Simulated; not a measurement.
# ScAl2: a frozen normal mode

The task, for ScAl2: freeze in mode 15 at growing amplitude.

Method: DFT r2SCAN, scalar-relativistic, plane waves, PAW.

1 further run of the same task is left out (set aside as unsound or not needed).

### Step 1. The structure to begin with

Symmetry: Fd-3m, No. 227, cubic system. The conventional cell has a = 7.555 Å, b = 7.555 Å, c = 7.555 Å, α = 90.00°, β = 90.00°, γ = 90.00°. Sc (site symmetry -43m) has 12 Al at 3.13 Å and 4 Sc at 3.27 Å as nearest neighbours. Al (site symmetry -3m) has 6 Al at 2.67 Å as nearest neighbours.

As a file:

```
Sc Al
1.0
     0.00000    3.77765    3.77765
     3.77765    0.00000    3.77765
     3.77765    3.77765    0.00000
Sc Al
2 4
Cartesian
  3.7777 3.7777 3.7777
  5.6665 5.6665 5.6665
  0.9444 0.9444 0.9444
  0.9444 2.8332 2.8332
  2.8332 0.9444 2.8332
  2.8332 2.8332 0.9444
```

It goes back to an entry of the Materials Project, which need not be the stable form.

It is the result of an earlier relaxation at this level (volume 17.97 Å³/atom; gap on the mesh: none (metal)).

### Step 2. Zero of energy

Reference values: F = -6446.0697 eV; pressure 0.06 GPa; largest force 0.000 eV/Å; gap on the mesh none (metal). It was computed beforehand with the settings of the runs below.

### Step 3. The scan: a frozen normal mode

Mode 15 of the phonon run on this cell, counted from the lowest, is frozen in: each atom moves by x times its row below, so x is the largest displacement.

```
atom      ux      uy      uz
 Sc1   0.020  -0.020  -0.019
 Sc2   0.020  -0.020  -0.019
 Al3  -0.605   0.034   0.016
 Al4   0.571  -0.571  -0.589
 Al5   0.000   0.000   0.621
 Al6  -0.034   0.605   0.016
```

### Step 4. x = -0.300 Å

input.yaml reads:

```yaml
crystal:
  lattice:
    - [0.0, 3.7776526849, 3.7776526849]
    - [3.7776526849, 0.0, 3.7776526849]
    - [3.7776526849, 3.7776526849, 0.0]
  atoms:
    - { symbol: Sc, position: [0.5023683415, 0.4991507243, 0.4992404671] }
    - { symbol: Sc, position: [0.7523683415, 0.7491507243, 0.7492404671] }
    - { symbol: Al, position: [0.0989999956, 0.1497344914, 0.1483194512] }
    - { symbol: Al, position: [0.6937676039, 0.1030208255, 0.1016057853] }
    - { symbol: Al, position: [0.1003402722, 0.6003402722, 0.1496597278] }
    - { symbol: Al, position: [0.0989999956, 0.1497344914, 0.6029460619] }
basis:
  ecutwfc: 500
kpoints:
  mp_grid: { grid: [12, 12, 12] }
hamiltonian:
  xc: r2scan
scf:
  occupations: { method: gaussian, width: 0.15 }
output:
  forces: true
  stress: true
  eigenvalues: true
```

The run is started by

```console
dft run input.yaml --threads 2 --pin off --max-ram 5120MiB --backend cpu --events-out ev --progress --plain --runs-dir out
```

Standard output, shortened:

```text
Warning: RAYON_NUM_THREADS=2 ignored (pool sized by the plan → 2); use --threads N
[...]
Pseudopotentials: kind: paw
Pseudopotential: Sc, paw, valence charge 11, recommended cutoff 500 eV (meta_gga), Sc.paw
Pseudopotential: Al, paw, valence charge 3, recommended cutoff 500 eV (meta_gga), Al.paw
Functional definition: r2SCAN
[...]
Crystal: 6 atoms, lattice volume = 107.819 Å³
Basis set: ecut = 500 eV, 2733 PW (Γ), exchange–correlation on 160×160×160 points (64 copies of the dense FFT grid, shifted against one another)
Bands: 23, of which v1, the nominal top of the filled ones, is band 17 counted from 1 (16 counted from 0)
Symmetry: 2 space group operations
Space group: Cm (ITA 8), of the structure as read, at distance tolerance 4.8e-5 Å
k-points: 476 of 1728 (time reversal used)
[...]
SCF iter   1: F=—  HF=-6444.788279 eV  |F-HF|=—  |Δ(HF+E_count)|=         —  Δρ=9.05e-3  dr2=1.19e-1  dr2_τ=3.61e-2  ethr=1.77e-3  ⟨swp⟩=5.9  Hψ=56453  notcnv=0
[...]
SCF iter   7: F=-6444.843330 eV  HF=-6444.843330 eV  |F-HF|=1.36e-8  |Δ(HF+E_count)|=   1.69e-7  Δρ=6.64e-6  dr2=6.53e-8  dr2_τ=1.79e-9  ethr=2.94e-10  ⟨swp⟩=8.4  Hψ=50960  notcnv=0
[...]
SCF converged after 7 iterations
Free energy (F): -6444.843330 eV
[...]
E sigma→0 (E₀):  -6444.824481 eV
Entropy (-TS):   -0.037699 eV (-6.283 meV/atom)
Fermi energy:    9.068700 eV
[...]
--- Forces (eV/Å), atoms counted from 1 ---
  atom   1  Sc     0.22084680    -0.22084680    -0.21668989
  atom   2  Sc     0.08406767    -0.08406767    -0.07342003
  atom   3  Al    -2.43864336     0.06939388    -0.01963154
  atom   4  Al     2.10406015    -2.10406015    -2.20705363
  atom   5  Al     0.09909246    -0.09909246     2.53639824
  atom   6  Al    -0.06939388     2.43864336    -0.01963154
[...]
--- Stress (GPa, compression-positive) ---
        4.373387       1.066694       1.010436
        1.066694       4.373387      -1.010436
        1.010436      -1.010436       4.676567
  P = ⅓ Tr σ = 4.4744 GPa (44.744 kbar)
--- Band table (eV; the first three rows and the last of 476) ---
  k-point 0: bands = ["-42.4829", "-42.4376", "-20.1844", "-20.1705", "-20.1702", "-20.0694", "-20.0599", "-20.0595", "-1.2836", "4.5244", "6.0914", "6.0973", "6.1869", "6.3332", "6.3486", "6.8463", "7.5928", "7.6061", "9.3944", "11.2325", "11.2357", "11.3837", "12.0577"]
[...]
```

Run time: 1.7 min. Hardware: 2 threads of Arm Neoverse V2, shared host; peak memory 1.5 GiB.

### Step 5. Point x = 0.225 Å

input.yaml reads:

```yaml
crystal:
  lattice:
    - [0.0, 3.7776526849, 3.7776526849]
    - [3.7776526849, 0.0, 3.7776526849]
    - [3.7776526849, 3.7776526849, 0.0]
  atoms:
    - { symbol: Sc, position: [0.4982237439, 0.5006369568, 0.5005696497] }
    - { symbol: Sc, position: [0.7482237439, 0.7506369568, 0.7505696497] }
    - { symbol: Al, position: [0.1445000033, 0.1064491315, 0.1075104116] }
    - { symbol: Al, position: [0.573424297, 0.1414843809, 0.142545661] }
    - { symbol: Al, position: [0.1434947959, 0.6434947959, 0.1065052041] }
    - { symbol: Al, position: [0.1445000033, 0.1064491315, 0.6415404536] }
basis:
  ecutwfc: 500
kpoints:
  mp_grid: { grid: [12, 12, 12] }
hamiltonian:
  xc: r2scan
scf:
  occupations: { method: gaussian, width: 0.15 }
output:
  forces: true
  stress: true
  eigenvalues: true
```

The run is started by

```console
dft run input.yaml --threads 2 --pin off --max-ram 5120MiB --backend cpu --events-out ev --progress --plain --runs-dir out
```

Standard output, shortened:

```text
Warning: RAYON_NUM_THREADS=2 ignored (pool sized by the plan → 2); use --threads N
[...]
Pseudopotentials: kind: paw
Pseudopotential: Sc, paw, valence charge 11, recommended cutoff 500 eV (meta_gga), Sc.paw
Pseudopotential: Al, paw, valence charge 3, recommended cutoff 500 eV (meta_gga), Al.paw
Functional definition: r2SCAN
[...]
Crystal: 6 atoms, lattice volume = 107.819 Å³
Basis set: ecut = 500 eV, 2733 PW (Γ), exchange–correlation on 160×160×160 points (64 copies of the dense FFT grid, shifted against one another)
Bands: 23, of which v1, the nominal top of the filled ones, is band 17 counted from 1 (16 counted from 0)
Symmetry: 2 space group operations
Space group: Cm (ITA 8), of the structure as read, at distance tolerance 4.8e-5 Å
k-points: 476 of 1728 (time reversal used)
[...]
SCF iter   1: F=—  HF=-6445.329185 eV  |F-HF|=—  |Δ(HF+E_count)|=         —  Δρ=9.21e-3  dr2=1.27e-1  dr2_τ=3.38e-2  ethr=1.77e-3  ⟨swp⟩=5.9  Hψ=56238  notcnv=0
[...]
SCF iter   7: F=-6445.382806 eV  HF=-6445.382806 eV  |F-HF|=5.26e-8  |Δ(HF+E_count)|=   1.94e-8  Δρ=6.16e-6  dr2=7.44e-8  dr2_τ=3.55e-9  ethr=2.94e-10  ⟨swp⟩=3.1  Hψ=42035  notcnv=0
[...]
SCF converged after 7 iterations
Free energy (F): -6445.382806 eV
[...]
E sigma→0 (E₀):  -6445.364193 eV
Entropy (-TS):   -0.037226 eV (-6.204 meV/atom)
Fermi energy:    9.074510 eV
[...]
--- Forces (eV/Å), atoms counted from 1 ---
  atom   1  Sc    -0.06946561     0.06946561     0.06203538
  atom   2  Sc    -0.14389038     0.14389038     0.14033157
  atom   3  Al     1.78390613    -0.07379303    -0.01407021
  atom   4  Al    -1.60471901     1.60471901     1.67052863
  atom   5  Al    -0.03964532     0.03964532    -1.84473693
  atom   6  Al     0.07379303    -1.78390613    -0.01407021
[...]
--- Stress (GPa, compression-positive) ---
        2.492107       0.556907       0.526758
        0.556907       2.492107      -0.526758
        0.526758      -0.526758       2.663039
  P = ⅓ Tr σ = 2.5491 GPa (25.491 kbar)
--- Band table (eV; the first three rows and the last of 476) ---
[... band rows left out ...]
[...]
```

Wall time 1.8 min (2 threads of Arm Neoverse V2, shared host); peak memory 1.5 GiB.

### Step 6. At x = -0.150 Å

input.yaml reads:

```yaml
crystal:
  lattice:
    - [0.0, 3.7776526849, 3.7776526849]
    - [3.7776526849, 0.0, 3.7776526849]
    - [3.7776526849, 3.7776526849, 0.0]
  atoms:
    - { symbol: Sc, position: [0.5011841708, 0.4995753621, 0.4996202336] }
    - { symbol: Sc, position: [0.7511841708, 0.7495753621, 0.7496202336] }
    - { symbol: Al, position: [0.1119999978, 0.1373672457, 0.1366597256] }
    - { symbol: Al, position: [0.659383802, 0.1140104127, 0.1133028926] }
    - { symbol: Al, position: [0.1126701361, 0.6126701361, 0.1373298639] }
    - { symbol: Al, position: [0.1119999978, 0.1373672457, 0.613973031] }
basis:
  ecutwfc: 500
kpoints:
  mp_grid: { grid: [12, 12, 12] }
hamiltonian:
  xc: r2scan
scf:
  occupations: { method: gaussian, width: 0.15 }
output:
  forces: true
  stress: true
  eigenvalues: true
```

The run is started by

```console
dft run input.yaml --threads 2 --pin off --max-ram 5120MiB --backend cpu --events-out ev --progress --plain --runs-dir out
```

Standard output, shortened:

```text
Warning: RAYON_NUM_THREADS=2 ignored (pool sized by the plan → 2); use --threads N
[...]
Pseudopotentials: kind: paw
Pseudopotential: Sc, paw, valence charge 11, recommended cutoff 500 eV (meta_gga), Sc.paw
Pseudopotential: Al, paw, valence charge 3, recommended cutoff 500 eV (meta_gga), Al.paw
Functional definition: r2SCAN
[...]
Crystal: 6 atoms, lattice volume = 107.819 Å³
Basis set: ecut = 500 eV, 2733 PW (Γ), exchange–correlation on 160×160×160 points (64 copies of the dense FFT grid, shifted against one another)
Bands: 23, of which v1, the nominal top of the filled ones, is band 17 counted from 1 (16 counted from 0)
Symmetry: 2 space group operations
Space group: Cm (ITA 8), of the structure as read, at distance tolerance 4.8e-5 Å
k-points: 476 of 1728 (time reversal used)
[...]
SCF iter   1: F=—  HF=-6445.712841 eV  |F-HF|=—  |Δ(HF+E_count)|=         —  Δρ=9.32e-3  dr2=1.34e-1  dr2_τ=3.22e-2  ethr=1.77e-3  ⟨swp⟩=5.8  Hψ=55908  notcnv=0
[...]
SCF iter   7: F=-6445.765401 eV  HF=-6445.765401 eV  |F-HF|=3.45e-8  |Δ(HF+E_count)|=   2.96e-8  Δρ=5.38e-6  dr2=5.43e-8  dr2_τ=2.57e-9  ethr=2.94e-10  ⟨swp⟩=3.1  Hψ=40493  notcnv=0
[...]
SCF converged after 7 iterations
Free energy (F): -6445.765401 eV
[...]
E sigma→0 (E₀):  -6445.746845 eV
Entropy (-TS):   -0.037113 eV (-6.186 meV/atom)
Fermi energy:    9.079651 eV
[...]
--- Forces (eV/Å), atoms counted from 1 ---
  atom   1  Sc     0.08344460    -0.08344460    -0.08071965
  atom   2  Sc     0.05124084    -0.05124084    -0.04671877
  atom   3  Al    -1.16852033     0.05807599     0.02155198
  atom   4  Al     1.08064416    -1.08064416    -1.11901009
  atom   5  Al     0.01128120    -0.01128120     1.20333020
  atom   6  Al    -0.05807599     1.16852033     0.02155198
[...]
--- Stress (GPa, compression-positive) ---
        1.141114       0.232974       0.220144
        0.232974       1.141114      -0.220144
        0.220144      -0.220144       1.217108
  P = ⅓ Tr σ = 1.1664 GPa (11.664 kbar)
--- Band table (eV; the first three rows and the last of 476) ---
[... band rows left out ...]
[...]
```

Wall time 1.8 min (2 threads of Arm Neoverse V2, shared host); peak memory 1.5 GiB.

### Step 7. All points together

Collected from the runs (energy zero: the undisturbed cell):

```
 x (Å)  ΔE (meV/cell)  force along the mode (eV/Å)  pressure (GPa)
-0.300         1226.4                        8.253             4.5
-0.150          304.3                        4.068             1.2
 0.000            0.0                        0.000             0.1
 0.225          686.9                       -6.140             2.5
```

### Step 8. What came out

```
                                          quantity     value
                   harmonic wavenumber of the mode  358 cm⁻¹
the same from the force at an amplitude of 0.150 Å  359 cm⁻¹
```

The force at the smallest amplitude gives 359 cm⁻¹ against 358 cm⁻¹ from the phonon run, so the curve is close to a parabola there. The undisturbed cell stays the lowest of the sampled points.
